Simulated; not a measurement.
# PbSe: stress in a strained cell

Aim: deform PbSe (x and y strained by +1.5 %, z held) and compute stress, forces and field gradients with LAPW, PAW and all-electron datasets made for the crystal.

Method: DFT PBE, scalar-relativistic.

## 1. The structure to begin with

It takes space group Fm-3m (No. 225, cubic). Conventional cell: a = 6.124 Å, b = 6.124 Å, c = 6.124 Å, α = 90.00°, β = 90.00°, γ = 90.00°. Pb (site symmetry m-3m) has 6 Se at 3.06 Å in its first shell of neighbours. Se (site symmetry m-3m) is surrounded by 6 Pb at 3.06 Å.

As a file:

```
CELL_PARAMETERS angstrom
0.00000 3.06215 3.06215
3.06215 0.00000 3.06215
3.06215 3.06215 0.00000
ATOMIC_POSITIONS crystal
Pb 0.00000 0.00000 0.00000
Se 0.50000 0.50000 0.50000
```

Atoms are numbered in the order of the input: Pb1, Se2.

## 2. The deformed structure

Space group Fm-3m before, I4/mmm after.

## 3. All-electron LAPW

Input file input.yaml:

```yaml
crystal:
  lattice:
    - [0.0, 3.10808225, 3.06215]
    - [3.10808225, 0.0, 3.06215]
    - [3.10808225, 3.10808225, 0.0]
  atoms:
    - { symbol: Pb, position: [0.0, 0.0, 0.0] }
    - { symbol: Se, position: [0.5, 0.5, 0.5] }
kpoints:
  mp_grid: { grid: [9, 9, 9] }
scf:
  occupations: { method: fermi_dirac, width: 0.01 }
hamiltonian:
  xc: pbe
  pseudopotentials: { kind: all_electron, lapw: { basis_error: 0.00025 } }
output:
  forces: true
  stress: true
  eigenvalues: true
```

Launch:

```
> dft run input.yaml --threads 1 --pin off --max-ram 2048MiB --backend cpu --events-out ev --progress --plain --runs-dir out
```

The program printed, cut to the lines that bear on the results:

```text
LAPW: plane waves up to 7.604 Å⁻¹, error target 2.5e-4 eV per atom; small_component_spin mean_spin; Se in spheres of 1.450 Å, 24 of its electrons in bands, Dirac shells []; Pb in spheres of 1.613 Å, 36 of its electrons in bands, Dirac shells []
[...]
Pseudopotentials: kind: all_electron
Pseudopotential: Pb, LAPW, valence charge 36, Koelling and Harmon's equation, gaussian nucleus
Pseudopotential: Se, LAPW, valence charge 24, Koelling and Harmon's equation, gaussian nucleus
Functional definition: PBE
[...]
Crystal: 2 atoms, lattice volume = 59.162 Å³
Basis set: ecut = 220.30177012934743 eV, 443 PW (Γ), exchange–correlation at level 2
Bands: 36, of which v1, the nominal top of the filled ones, is band 30 counted from 1 (29 counted from 0)
Symmetry: 16 space group operations
Space group: I4/mmm (ITA 139), of the structure as read, at distance tolerance 3.9e-5 Å
k-points: 75 of 729
[...]
SCF iter   1: F=—  HF=-634193.698093 eV  |F-HF|=—  |Δ(HF+E_count)|=         —  Δρ=2.51e-2  dr2=9.22e-1  ethr=1.54e-3  ⟨swp⟩=2.0  Hψ=16604  notcnv=0
[...]
SCF iter   7: F=-634193.388497 eV  HF=-634193.388497 eV  |F-HF|=2.84e-8  |Δ(HF+E_count)|=   3.77e-7  Δρ=7.44e-6  dr2=6.75e-8  ethr=8.57e-10  ⟨swp⟩=2.9  Hψ=8195  notcnv=0
[...]
SCF converged after 7 iterations
Free energy (F): -634193.388497 eV
[...]
E sigma→0 (E₀):  -634193.388497 eV
Fermi energy:    11.369561 eV
[...]
--- Forces (eV/Å), atoms counted from 1 ---
  atom   1  Pb     0.00000000     0.00000000    -0.00000000
  atom   2  Se    -0.00000000    -0.00000000     0.00000000
[...]
--- Stress (GPa, compression-positive) ---
        0.213782       0.000000       0.000000
        0.000000       0.213782       0.000000
        0.000000       0.000000       1.913831
  P = ⅓ Tr σ = 0.7805 GPa (7.805 kbar)
--- Band table (eV; the first three rows and the last of 75) ---
[...]
```

It took 13 s on 1 thread of Intel Xeon 6975P-C (Granite Rapids), shared host; peak memory 0.52 GiB.

In short: pressure 0.78 GPa; gap on the k mesh 0.73 eV (an odd mesh misses the zone boundary).

## 4. Frozen-core PAW

Changes to input.yaml since step 3:

```diff
@@ -14,3 +14,3 @@
   xc: pbe
-  pseudopotentials: { kind: all_electron, lapw: { basis_error: 0.00025 } }
+  pseudopotentials: { kind: paw }
 output:
@@ -19 +19,2 @@
   eigenvalues: true
+  efg: { contact_densities: true }
```

Launch:

```
> dft run input.yaml --threads 1 --pin off --max-ram 2048MiB --backend cpu --events-out ev --progress --plain --runs-dir out
```

The program printed, cut to the lines that bear on the results:

```text
Pb: output.efg is read without spin–orbit coupling, which moves field gradients at and beside such atoms by some per cent and up to a factor of two; PAW files take it under magnetization.noncollinear and magnetization.spin_orbit
[...]
Pseudopotentials: kind: paw
Pseudopotential: Pb, paw, valence charge 14, recommended cutoff 420 eV (normal)
Pseudopotential: Se, paw, valence charge 16, recommended cutoff 420 eV (normal)
[... 1 set-up line as earlier in the session ...]
[...]
Crystal: 2 atoms, lattice volume = 59.162 Å³
Basis set: ecut = 420 eV, 1179 PW (Γ), exchange–correlation on 60×60×60 points (8 copies of the dense FFT grid, shifted against one another)
Bands: 19, of which v1, the nominal top of the filled ones, is band 15 counted from 1 (14 counted from 0)
[... 2 set-up lines as earlier in the session ...]
k-points: 75 of 729
[...]
  atom   1  Pb    -0.00000000     0.00000000     0.00000000
  atom   2  Se     0.00000000     0.00000000    -0.00000000
[...]
--- Stress (GPa, compression-positive) ---
        0.210617       0.000000       0.000000
        0.000000       0.210617       0.000000
        0.000000       0.000000       1.911663
  P = ⅓ Tr σ = 0.7776 GPa (7.776 kbar)
--- PAW observables at the nuclei: V_zz in 10²¹ V/m², potentials from the cell's mean, atoms counted from 1 ---
  atom   1  Pb V_zz =    -4.786595   η = 0.0000   by run symmetry: allowed
            electrostatic potential = -17477.830317 V   contact ρ = 16532701.676724 e/Å³
  atom   2  Se V_zz =    -0.290919   η = 0.0000   by run symmetry: allowed
            electrostatic potential = -4712.421511 V   contact ρ = 262885.089801 e/Å³
--- Band table (eV; the first three rows and the last of 75) ---
  k-point 0: bands = ["-38.5710", "-38.5702", "-38.5687", "-38.5687", "-38.5683", "-8.2709", "-8.2669", "-8.2667", "-8.2667", "-8.2592", "-4.8104", "2.1842", "6.6982", "6.8296", "6.8296", "13.0597", "13.0597", "13.3949", "15.0878"]
[...]
```

It took 3.5 s on 1 thread of Intel Xeon 6975P-C (Granite Rapids), shared host; peak memory 0.52 GiB.

In short: pressure 0.78 GPa; gap on the k mesh 0.73 eV (an odd mesh misses the zone boundary); Vzz Pb1 -4.79 (η = 0.00), Se2 -0.29 (η = 0.00) (10²¹ V/m²).

## 5. All-electron PAW on datasets made for the crystal

Changes to input.yaml since step 4:

```diff
@@ -14,3 +14,3 @@
   xc: pbe
-  pseudopotentials: { kind: paw }
+  pseudopotentials: { kind: all_electron, datasets: crystal }
 output:
```

Launch:

```
> dft run input.yaml --threads 1 --pin off --max-ram 2048MiB --backend cpu --events-out ev --progress --plain --runs-dir out
```

The program printed, cut to the lines that bear on the results:

```text
[...]
Pb: output.efg is read without spin–orbit coupling, which moves field gradients at and beside such atoms by some per cent and up to a factor of two; PAW files take it under magnetization.noncollinear and magnetization.spin_orbit
[...]
[... 1 set-up line as earlier in the session ...]
Pseudopotential: Pb, paw, valence charge 14, recommended cutoff 240 eV (normal), Koelling and Harmon's equation, gaussian nucleus
Pseudopotential: Se, paw, valence charge 6, recommended cutoff 240 eV (normal), Koelling and Harmon's equation, gaussian nucleus
[... 1 set-up line as earlier in the session ...]
[...]
Crystal: 2 atoms, lattice volume = 59.162 Å³
Basis set: ecut = 240 eV, 531 PW (Γ), exchange–correlation on 48×48×48 points (8 copies of the dense FFT grid, shifted against one another)
Bands: 14, of which v1, the nominal top of the filled ones, is band 10 counted from 1 (9 counted from 0)
[... 1 set-up line as earlier in the session ...]
[...]
--- Forces (eV/Å), atoms counted from 1 ---
  atom   1  Pb    -0.00000000     0.00000000     0.00000000
  atom   2  Se     0.00000000     0.00000000    -0.00000000
[...]
--- Stress (GPa, compression-positive) ---
        0.212799       0.000000       0.000000
        0.000000       0.212799       0.000000
        0.000000       0.000000       1.912797
  P = ⅓ Tr σ = 0.7795 GPa (7.795 kbar)
--- PAW observables at the nuclei: V_zz in 10²¹ V/m², potentials from the cell's mean, atoms counted from 1 ---
  atom   1  Pb V_zz =    -4.869150   η = 0.0000   by run symmetry: allowed
            electrostatic potential = -17477.755081 V   contact ρ = 16521539.458042 e/Å³
  atom   2  Se V_zz =    -0.292679   η = 0.0000   by run symmetry: allowed
            electrostatic potential = -4712.393134 V   contact ρ = 262955.537724 e/Å³
--- Band table (eV; the first three rows and the last of 75) ---
  k-point 0: bands = ["-5.6274", "-5.6242", "-5.6242", "-5.6238", "-5.6172", "-2.1648", "4.8302", "9.3435", "9.4750", "9.4750", "15.7053", "15.7053"]
[...]
```

Wall time 4.6 s (1 thread of Intel Xeon 6975P-C (Granite Rapids), shared host); peak memory 0.5 GiB.

Read from it: pressure 0.78 GPa; gap on the k mesh 0.73 eV (an odd mesh misses the zone boundary); Vzz Pb1 -4.87 (η = 0.00), Se2 -0.29 (η = 0.00) (10²¹ V/m²).

## 6. Side by side

Stress (GPa, compression positive):

```
          method    xx    yy    zz    yz    xz    xy
            LAPW  0.21  0.21  1.91  0.00  0.00  0.00
             PAW  0.21  0.21  1.91  0.00  0.00  0.00
crystal datasets  0.21  0.21  1.91  0.00  0.00  0.00
```

| method | pressure (GPa) | gap on the k mesh (eV) | Vzz Pb1 (10²¹ V/m²) | Vzz Se2 (10²¹ V/m²) | SCF cycles, by the record's count | time |
| --- | --- | --- | --- | --- | --- | --- |
| LAPW | 0.78 | 0.73 | – | – | 7 | 13 s |
| PAW | 0.78 | 0.73 | -4.79 | -0.29 | 6 | 3.5 s |
| crystal datasets | 0.78 | 0.73 | -4.87 | -0.29 | 8 | 4.6 s |

## 7. Results

```
                                 quantity                                           value
                                 pressure  LAPW 0.78, PAW 0.78, crystal datasets 0.78 GPa
largest shear or deviatoric stress (LAPW)                                        1.13 GPa
```

**Reading.** The largest part of the stress beyond the pressure is 1.13 GPa in size, in the zz component; the atoms are carried along and not relaxed. No run of the undeformed cell stands beside it, so pressure and stress hold what the given cell had before the change, as far as its symmetry allows. PAW: stress within 0.01 GPa of LAPW. Crystal datasets: stress within 0.01 GPa of LAPW. Spin-orbit coupling is left out, though the cell holds Pb; in elements this heavy it can shift bands and gaps by tenths of an eV.

The gaps are Kohn-Sham values of a semilocal functional, not quasiparticle or optical gaps. Such gaps usually fall short of the measured ones; spin-orbit coupling, left out here, narrows gaps with Pb, so the two errors partly cancel.
